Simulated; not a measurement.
# KF: trial inputs

Aim: change settings of a sound input for KF at random, sound and unsound, see how each run ends, and step back from each failure until it runs.

Program: an electronic-structure code. Level of theory: DFT PBE, scalar-relativistic, plane waves, PAW for the reference; the trials change it, as their inputs show. These are calculated values, not measurements.

7 further runs of the same task are left out: 2 that didn't finish, 5 set aside as unsound or not needed.

### 1 Starting point

The structure is cubic, space group Pm-3m (No. 221). Conventional cell: a = 3.259 Å, b = 3.259 Å, c = 3.259 Å, α = 90.00°, β = 90.00°, γ = 90.00°. K (site symmetry m-3m) is surrounded by 8 F at 2.82 Å. Around F (site symmetry m-3m) lie 8 K at 2.82 Å.

As a file:

```
CELL_PARAMETERS angstrom
3.25895 0.00000 0.00000
0.00000 3.25895 0.00000
0.00000 0.00000 3.25895
ATOMIC_POSITIONS crystal
K 0.00000 0.00000 0.00000
F 0.50000 0.50000 0.50000
```

The structure comes from the Materials Project (structure only); it is used as listed.

### 2 The reference input

Input file input.yaml:

```yaml
crystal:
  lattice:
    - [3.258955, 0.0, 0.0]
    - [0.0, 3.258955, 0.0]
    - [0.0, 0.0, 3.258955]
  atoms:
    - { symbol: K, position: [0.0, 0.0, 0.0] }
    - { symbol: F, position: [0.5, 0.5, 0.5] }
basis:
  ecutwfc: 420
kpoints:
  mp_grid: { grid: [8, 8, 8] }
hamiltonian:
  xc: pbe
scf:
  occupations: { method: gaussian, width: 0.1 }
output:
  forces: true
  stress: true
  eigenvalues: true
```

Its results, from an earlier run: -1174.2985 eV/atom at zero smearing, pressure 0.00 GPa, largest force 0.000 eV/Å, gap on the mesh 6.27 eV, in 6 SCF cycles and 2.4 s.

Settings here are deliberately varied, not converged. Energies are extrapolated to zero smearing. Many trials also carry a cap on SCF cycles, which stays when other changes are undone.

### 3 Trial 1

Changes to input.yaml since step 2:

```diff
@@ -9,5 +9,5 @@
 basis:
-  ecutwfc: 420
+  ecutwfc: 530
 kpoints:
-  mp_grid: { grid: [8, 8, 8] }
+  mp_grid: { kspacing: 0.47 }
 hamiltonian:
@@ -16,2 +16,3 @@
   occupations: { method: gaussian, width: 0.1 }
+  convergence: { dr2_threshold: "1e-4 eV" }
 output:
```

Launch:

```
> dft run input.yaml --threads 1 --pin off --max-ram 1331MiB --backend cpu --events-out ev --progress --plain --runs-dir out
```

Output, shortened:

```text
Warning: scf.convergence.dr2_threshold = 1e-4 eV is looser than this run's default, which is 1e-7 eV or tighter. The error in the forces grows as the threshold's square root, so leave the key out unless less accurate forces are enough
Warning: output.stress: scf.convergence.dr2_threshold = 1e-4 eV is looser than the 2e-10 eV advised for a printed stress (1e-10 eV for each atom of the cell: 2). What an SCF threshold leaves in a stress goes as its square root, and in the free energy as the threshold itself, and one [...]
Warning: RAYON_NUM_THREADS=1 ignored (pool sized by the plan → 1); use --threads N
[...]
Pseudopotentials: kind: paw
Pseudopotential: K, paw, valence charge 9, recommended cutoff 420 eV (normal), K.paw
Pseudopotential: F, paw, valence charge 7, recommended cutoff 420 eV (normal), F.paw
Functional definition: PBE
[...]
Crystal: 2 atoms, lattice volume = 34.613 Å³
Basis set: ecut = 530 eV, 949 PW (Γ), exchange–correlation on 50×50×50 points (8 copies of the dense FFT grid, shifted against one another)
Bands: 12, of which v1, the nominal top of the filled ones, is band 8 counted from 1 (7 counted from 0)
Symmetry: 48 space group operations
Space group: Pm-3m (ITA 221), of the structure as read, at distance tolerance 3.3e-5 Å
k-points: 10 of 125
[...]
SCF iter   1: F=—  HF=-2348.601478 eV  |F-HF|=—  |Δ(HF+E_count)|=         —  Δρ=8.59e-4  dr2=2.32e-4  ethr=1.77e-3  ⟨swp⟩=5.6  Hψ=750  notcnv=0
[...]
SCF iter   6: F=-2348.601389 eV  HF=-2348.601389 eV  |F-HF|=1.28e-8  |Δ(HF+E_count)|=   8.93e-8  Δρ=8.17e-6  dr2=2.01e-8  ethr=2.19e-9  ⟨swp⟩=1.0  Hψ=357  notcnv=0
[...]
SCF converged after 6 iterations
Free energy (F): -2348.601389 eV
[...]
E sigma→0 (E₀):  -2348.601389 eV
Fermi energy:    5.791357 eV
[...]
--- Forces (eV/Å), atoms counted from 1 ---
  atom   1  K     -0.00000000     0.00000000     0.00000000
  atom   2  F     -0.00000000     0.00000000     0.00000000
[...]
--- Stress (GPa, compression-positive) ---
       -0.003521       0.000000       0.000000
        0.000000      -0.003521       0.000000
        0.000000       0.000000      -0.003521
  P = ⅓ Tr σ = -0.0035 GPa (-0.035 kbar)
--- Band table (eV; the first three rows and the last of 10) ---
  k-point 0: bands = ["-24.3397", "-16.2273", "-7.3714", "-7.3714", "-7.3714", "2.6163", "2.6163", "2.6163", "8.9401", "10.9672", "10.9672", "16.3006"]
[...]
```

Run time: 1.6 s. Hardware: 1 thread of an x86-64 CPU, shared host; peak memory 0.28 GiB.

The run converges in 6 SCF iterations on 10 irreducible k-points: energy 2.15 meV per atom below the reference, pressure 0.00 GPa, gap between the k-points 6.30 eV. It warns that the SCF threshold is loose for the forces; that the typed SCF threshold is loose for the stress.

### 4 Trial 2

Input file input.yaml:

```yaml
crystal:
  lattice:
    - [3.258955, 0.0, 0.0]
    - [0.0, 3.258955, 0.0]
    - [0.0, 0.0, 3.258955]
  atoms:
    - { symbol: K, position: [0.596, 0.354, 0.593] }
    - { symbol: F, position: [1.096, 0.854, 1.093] }
basis:
  ecutwfc: 420
kpoints:
  mp_grid: { grid: [6, 6, 6] }
hamiltonian:
  xc: rpbe
  dispersion: d3bjatm
scf:
  occupations: { method: gaussian, width: 0.1 }
  mixing: { algorithm: anderson, beta: 0.65 }
  max_iter: 92
output:
  forces: true
  stress: true
  eigenvalues: true
  dos: { projected: true }
```

Launch:

```
> dft run input.yaml --threads 1 --pin off --max-ram 1331MiB --backend cpu --events-out ev --progress --plain --runs-dir out
```

Output, shortened:

```text
[...]
SCF converged after 6 iterations
Stability not checked: this state was not tested for a lower state beside it, because the mixer in use, unlike msr1, does not test its closes by its own steps (another_mixer; see scf.mixing.algorithm and scf.lower_state_search)
Free energy (F): -2356.871805 eV
[...]
E sigma→0 (E₀):  -2356.871805 eV
Fermi energy:    6.185537 eV
[...]
--- Forces (eV/Å), atoms counted from 1 ---
  atom   1  K      0.00000000    -0.00000000    -0.00000000
  atom   2  F      0.00000000    -0.00000000    -0.00000000
[...]
--- Stress (GPa, compression-positive) ---
       -9.377023       0.000000       0.000000
       -0.000000      -9.377023       0.000000
        0.000000       0.000000      -9.377023
  P = ⅓ Tr σ = -9.3770 GPa (-93.770 kbar)
--- Band table (eV; the first three rows and the last of 20) ---
  k-point 0: bands = ["-24.2969", "-16.1184", "-7.2896", "-7.2896", "-7.2896", "2.8467", "2.8467", "2.8467", "9.4721", "11.3431", "11.3431", "16.4811"]
[...]
```

Wall time 2.8 s (1 thread of an x86-64 CPU, shared host); peak memory 0.28 GiB.

The run converges in 6 SCF iterations on 20 irreducible k-points: pressure -9.38 GPa, gap between the k-points 6.57 eV.

### 5 Trial 3

Changes to input.yaml since step 2:

```diff
@@ -10,8 +10,11 @@
   ecutwfc: 420
+  ecutrho_ratio: 8
 kpoints:
-  mp_grid: { grid: [8, 8, 8] }
+  mp_grid: { grid: [2, 1, 5] }
 hamiltonian:
-  xc: pbe
+  xc: pw92
 scf:
   occupations: { method: gaussian, width: 0.1 }
+  mixing: { algorithm: msr1, ndim: 1, globalisation: backtrack, q_tf: 0.34 }
+  max_iter: 51
 output:
@@ -20 +23,3 @@
   eigenvalues: true
+dielectric:
+  field_mesh: kpoints
```

Launch:

```
> dft run input.yaml --threads 1 --pin off --max-ram 1331MiB --backend cpu --events-out ev --progress --plain --runs-dir out
```

Output:

```text
Error: 2 input errors — fix all and re-run
```

Wall time 0.05 s (1 thread, shared host); peak memory 0.05 GiB.

The program refuses the input.

### 6 Trial 3, with the mixing set back

Changes to input.yaml since step 5:

```diff
@@ -17,3 +17,2 @@
   occupations: { method: gaussian, width: 0.1 }
-  mixing: { algorithm: msr1, ndim: 1, globalisation: backtrack, q_tf: 0.34 }
   max_iter: 51
```

Launch:

```
> dft run input.yaml --threads 1 --pin off --max-ram 1331MiB --backend cpu --events-out ev --progress --plain --runs-dir out
```

Output:

```text
Error: dielectric: with output.stress: true / relax.cell: / md.ensemble: npt_langevin / elastic: — a dielectric run assembles no stress — the request is not carried onto its reference SCF, so the run would end without the tensor the deck asked for; drop the stress request and compute the stress in a separate scf run of the same crystal
```

Run time: 0.03 s. Hardware: 1 thread, shared host; peak memory 0.05 GiB.

The program refuses the input.

### 7 Trial 3, with the task set back

Changes to input.yaml since step 6:

```diff
@@ -22,3 +22 @@
   eigenvalues: true
-dielectric:
-  field_mesh: kpoints
```

Launch:

```
> dft run input.yaml --threads 1 --pin off --max-ram 1331MiB --backend cpu --events-out ev --progress --plain --runs-dir out
```

Output, shortened:

```text
Warning: crystal.symmetry: narrowed to the stabiliser of the k-point mesh — unitary ops 48 → 8; excluded 40 operations that carry a point of the 2×1×5 mesh (shift [0, 0, 0]) off the mesh (the run samples exactly the mesh kpoints.mp_grid names, as under crystal.symmetry.detect: false, and [...]
Warning: RAYON_NUM_THREADS=1 ignored (pool sized by the plan → 1); use --threads N
[...]
Pseudopotentials: kind: paw
Pseudopotential: K, paw, valence charge 9, recommended cutoff 420 eV (normal), K.paw
Pseudopotential: F, paw, valence charge 7, recommended cutoff 420 eV (normal), F.paw
Functional definition: SPW92
[...]
Crystal: 2 atoms, lattice volume = 34.613 Å³
Basis set: ecut = 420 eV, 691 PW (Γ)
Bands: 12, of which v1, the nominal top of the filled ones, is band 8 counted from 1 (7 counted from 0)
Symmetry: 8 space group operations
k-points: 6 of 10
[...]
SCF iter   1: F=—  HF=-2291.304940 eV  |F-HF|=—  |Δ(HF+E_count)|=         —  Δρ=1.94e-2  dr2=2.94e-2  ethr=1.77e-3  ⟨swp⟩=5.8  Hψ=424  notcnv=0
[...]
SCF iter   6: F=-2291.304802 eV  HF=-2291.304802 eV  |F-HF|=7.47e-9  |Δ(HF+E_count)|=   1.62e-6  Δρ=1.15e-5  dr2=2.67e-8  ethr=6.25e-10  ⟨swp⟩=3.2  Hψ=311  notcnv=0
[...]
SCF converged after 6 iterations
Free energy (F): -2291.304802 eV
[...]
E sigma→0 (E₀):  -2291.304802 eV
Fermi energy:    5.452925 eV
[...]
--- Forces (eV/Å), atoms counted from 1 ---
  atom   1  K      0.00000000     0.00000000     0.00000000
  atom   2  F      0.00000000     0.00000000     0.00000000
[...]
--- Stress (GPa, compression-positive) ---
       -3.263260       0.000000       0.000000
        0.000000      24.905326       0.000000
        0.000000       0.000000      -5.106319
  P = ⅓ Tr σ = 5.5119 GPa (55.119 kbar)
--- Band table (eV; the first three rows and the last of 6) ---
  k-point 0: bands = ["-24.1879", "-15.8845", "-7.4354", "-7.4296", "-7.3753", "2.4856", "2.4977", "2.6181", "8.2474", "10.3313", "10.4463", "15.9612"]
[...]
```

Wall time 1.4 s (1 thread of an x86-64 CPU, shared host); peak memory 0.27 GiB.

The run converges in 6 SCF iterations on 6 irreducible k-points: pressure 5.51 GPa, gap between the k-points 5.59 eV. It warns that the mesh lowers the symmetry.

### 8 Trial 4

Input file input.yaml:

```yaml
crystal:
  lattice:
    - [3.258955, 0.0, 0.0]
    - [0.0, 3.258955, 0.0]
    - [0.0, 0.0, 3.258955]
  atoms:
    - { symbol: K, position: [0.754, 0.178, 0.068] }
    - { symbol: F, position: [1.254, 0.678, 0.568] }
basis:
  ecutwfc: 420
kpoints:
  mp_grid: { grid: [4, 4, 4] }
  band_path: { path: [VBM, CBM], npoints: 5 }
hamiltonian:
  xc: lda
  hubbard: { sites: [{ species: F, l: p, u_eff: 1.5 }] }
scf:
  occupations: { method: tetrahedron }
  n_extra_bands: 12
  convergence: { dr2_threshold: "1e-5 eV" }
output:
  forces: true
  stress: true
  eigenvalues: false
accuracy: medium
```

Launch:

```
> dft run input.yaml --threads 1 --pin off --max-ram 1331MiB --backend cpu --events-out ev --progress --plain --runs-dir out
```

Output, shortened:

```text
Warning: output.forces, output.stress, relax.cell or npt_langevin: where a Kohn–Sham band that disperses or a degenerate level is filled in part under the method tetrahedron, the forces or the stress that this run publishes need not agree with its energy (scf.occupations.method in the [...]
Warning: scf.convergence.dr2_threshold = 1e-5 eV is looser than this run's default, which is 1e-7 eV or tighter. The error in the forces grows as the threshold's square root, so leave the key out unless less accurate forces are enough
Warning: output.stress: scf.convergence.dr2_threshold = 1e-5 eV is looser than the 2e-10 eV advised for a printed stress (1e-10 eV for each atom of the cell: 2). What an SCF threshold leaves in a stress goes as its square root, and in the free energy as the threshold itself, and one [...]
settings of this run that can trade accuracy for cost: output.eigenvalues: false. Do not mix this run's numbers with those of runs without the same settings; the input reference describes each key
Warning: RAYON_NUM_THREADS=1 ignored (pool sized by the plan → 1); use --threads N
[...]
SCF iter   7: F=-2292.434178 eV  HF=-2292.434179 eV  |F-HF|=8.28e-7  |Δ(HF+E_count)|=   2.09e-6  Δρ=5.23e-5  dr2=9.30e-7  ethr=3.72e-8  ⟨swp⟩=3.0  Hψ=400  notcnv=0
[...]
NSCF: frozen V_eff on 20 k-points
NSCF: frozen V_eff on 20 k-points
NSCF: frozen V_eff on 20 k-points
NSCF: frozen V_eff on 17 k-points
NSCF: frozen V_eff on 8 k-points
NSCF: frozen V_eff on 8 k-points
NSCF: frozen V_eff on 8 k-points
NSCF: frozen V_eff on 8 k-points
NSCF: frozen V_eff on 3 k-points
NSCF: frozen V_eff on 6 k-points
SCF converged after 7 iterations
Stability not checked: this state was not tested for a lower state beside it, because cold or Methfessel-Paxton smearing, or corrected tetrahedra, fill the levels in a way that the test cannot read (fill_not_monotonic; see scf.lower_state_search)
Free energy (F): -2292.434178 eV
[...]
E sigma→0 (E₀):  -2292.434178 eV
Fermi energy:    1.665217 eV
[...]
--- Forces (eV/Å), atoms counted from 1 ---
  atom   1  K      0.00000000     0.00000000     0.00000000
  atom   2  F      0.00000000     0.00000000    -0.00000000
[...]
--- Stress (GPa, compression-positive) ---
       -5.917957       0.000000       0.000000
        0.000000      -5.917957       0.000000
        0.000000       0.000000      -5.917957
  P = ⅓ Tr σ = -5.9180 GPa (-59.180 kbar)
Occupation matrices written to <dir>
settings of this run that can trade accuracy for cost: output.eigenvalues: false. Do not mix this run's numbers with those of runs without the same settings; the input reference describes each key
```

It took 7.5 s on 1 thread of an x86-64 CPU, shared host; peak memory 0.26 GiB.

The run converges in 7 SCF iterations on 10 irreducible k-points: pressure -5.92 GPa. It warns that the SCF threshold is loose for the forces; that forces and stress under tetrahedra may miss the energy's slope; that the typed SCF threshold is loose for the stress. Under a U the state reached may not be the lowest.

(Continued in part 2 of 2.)
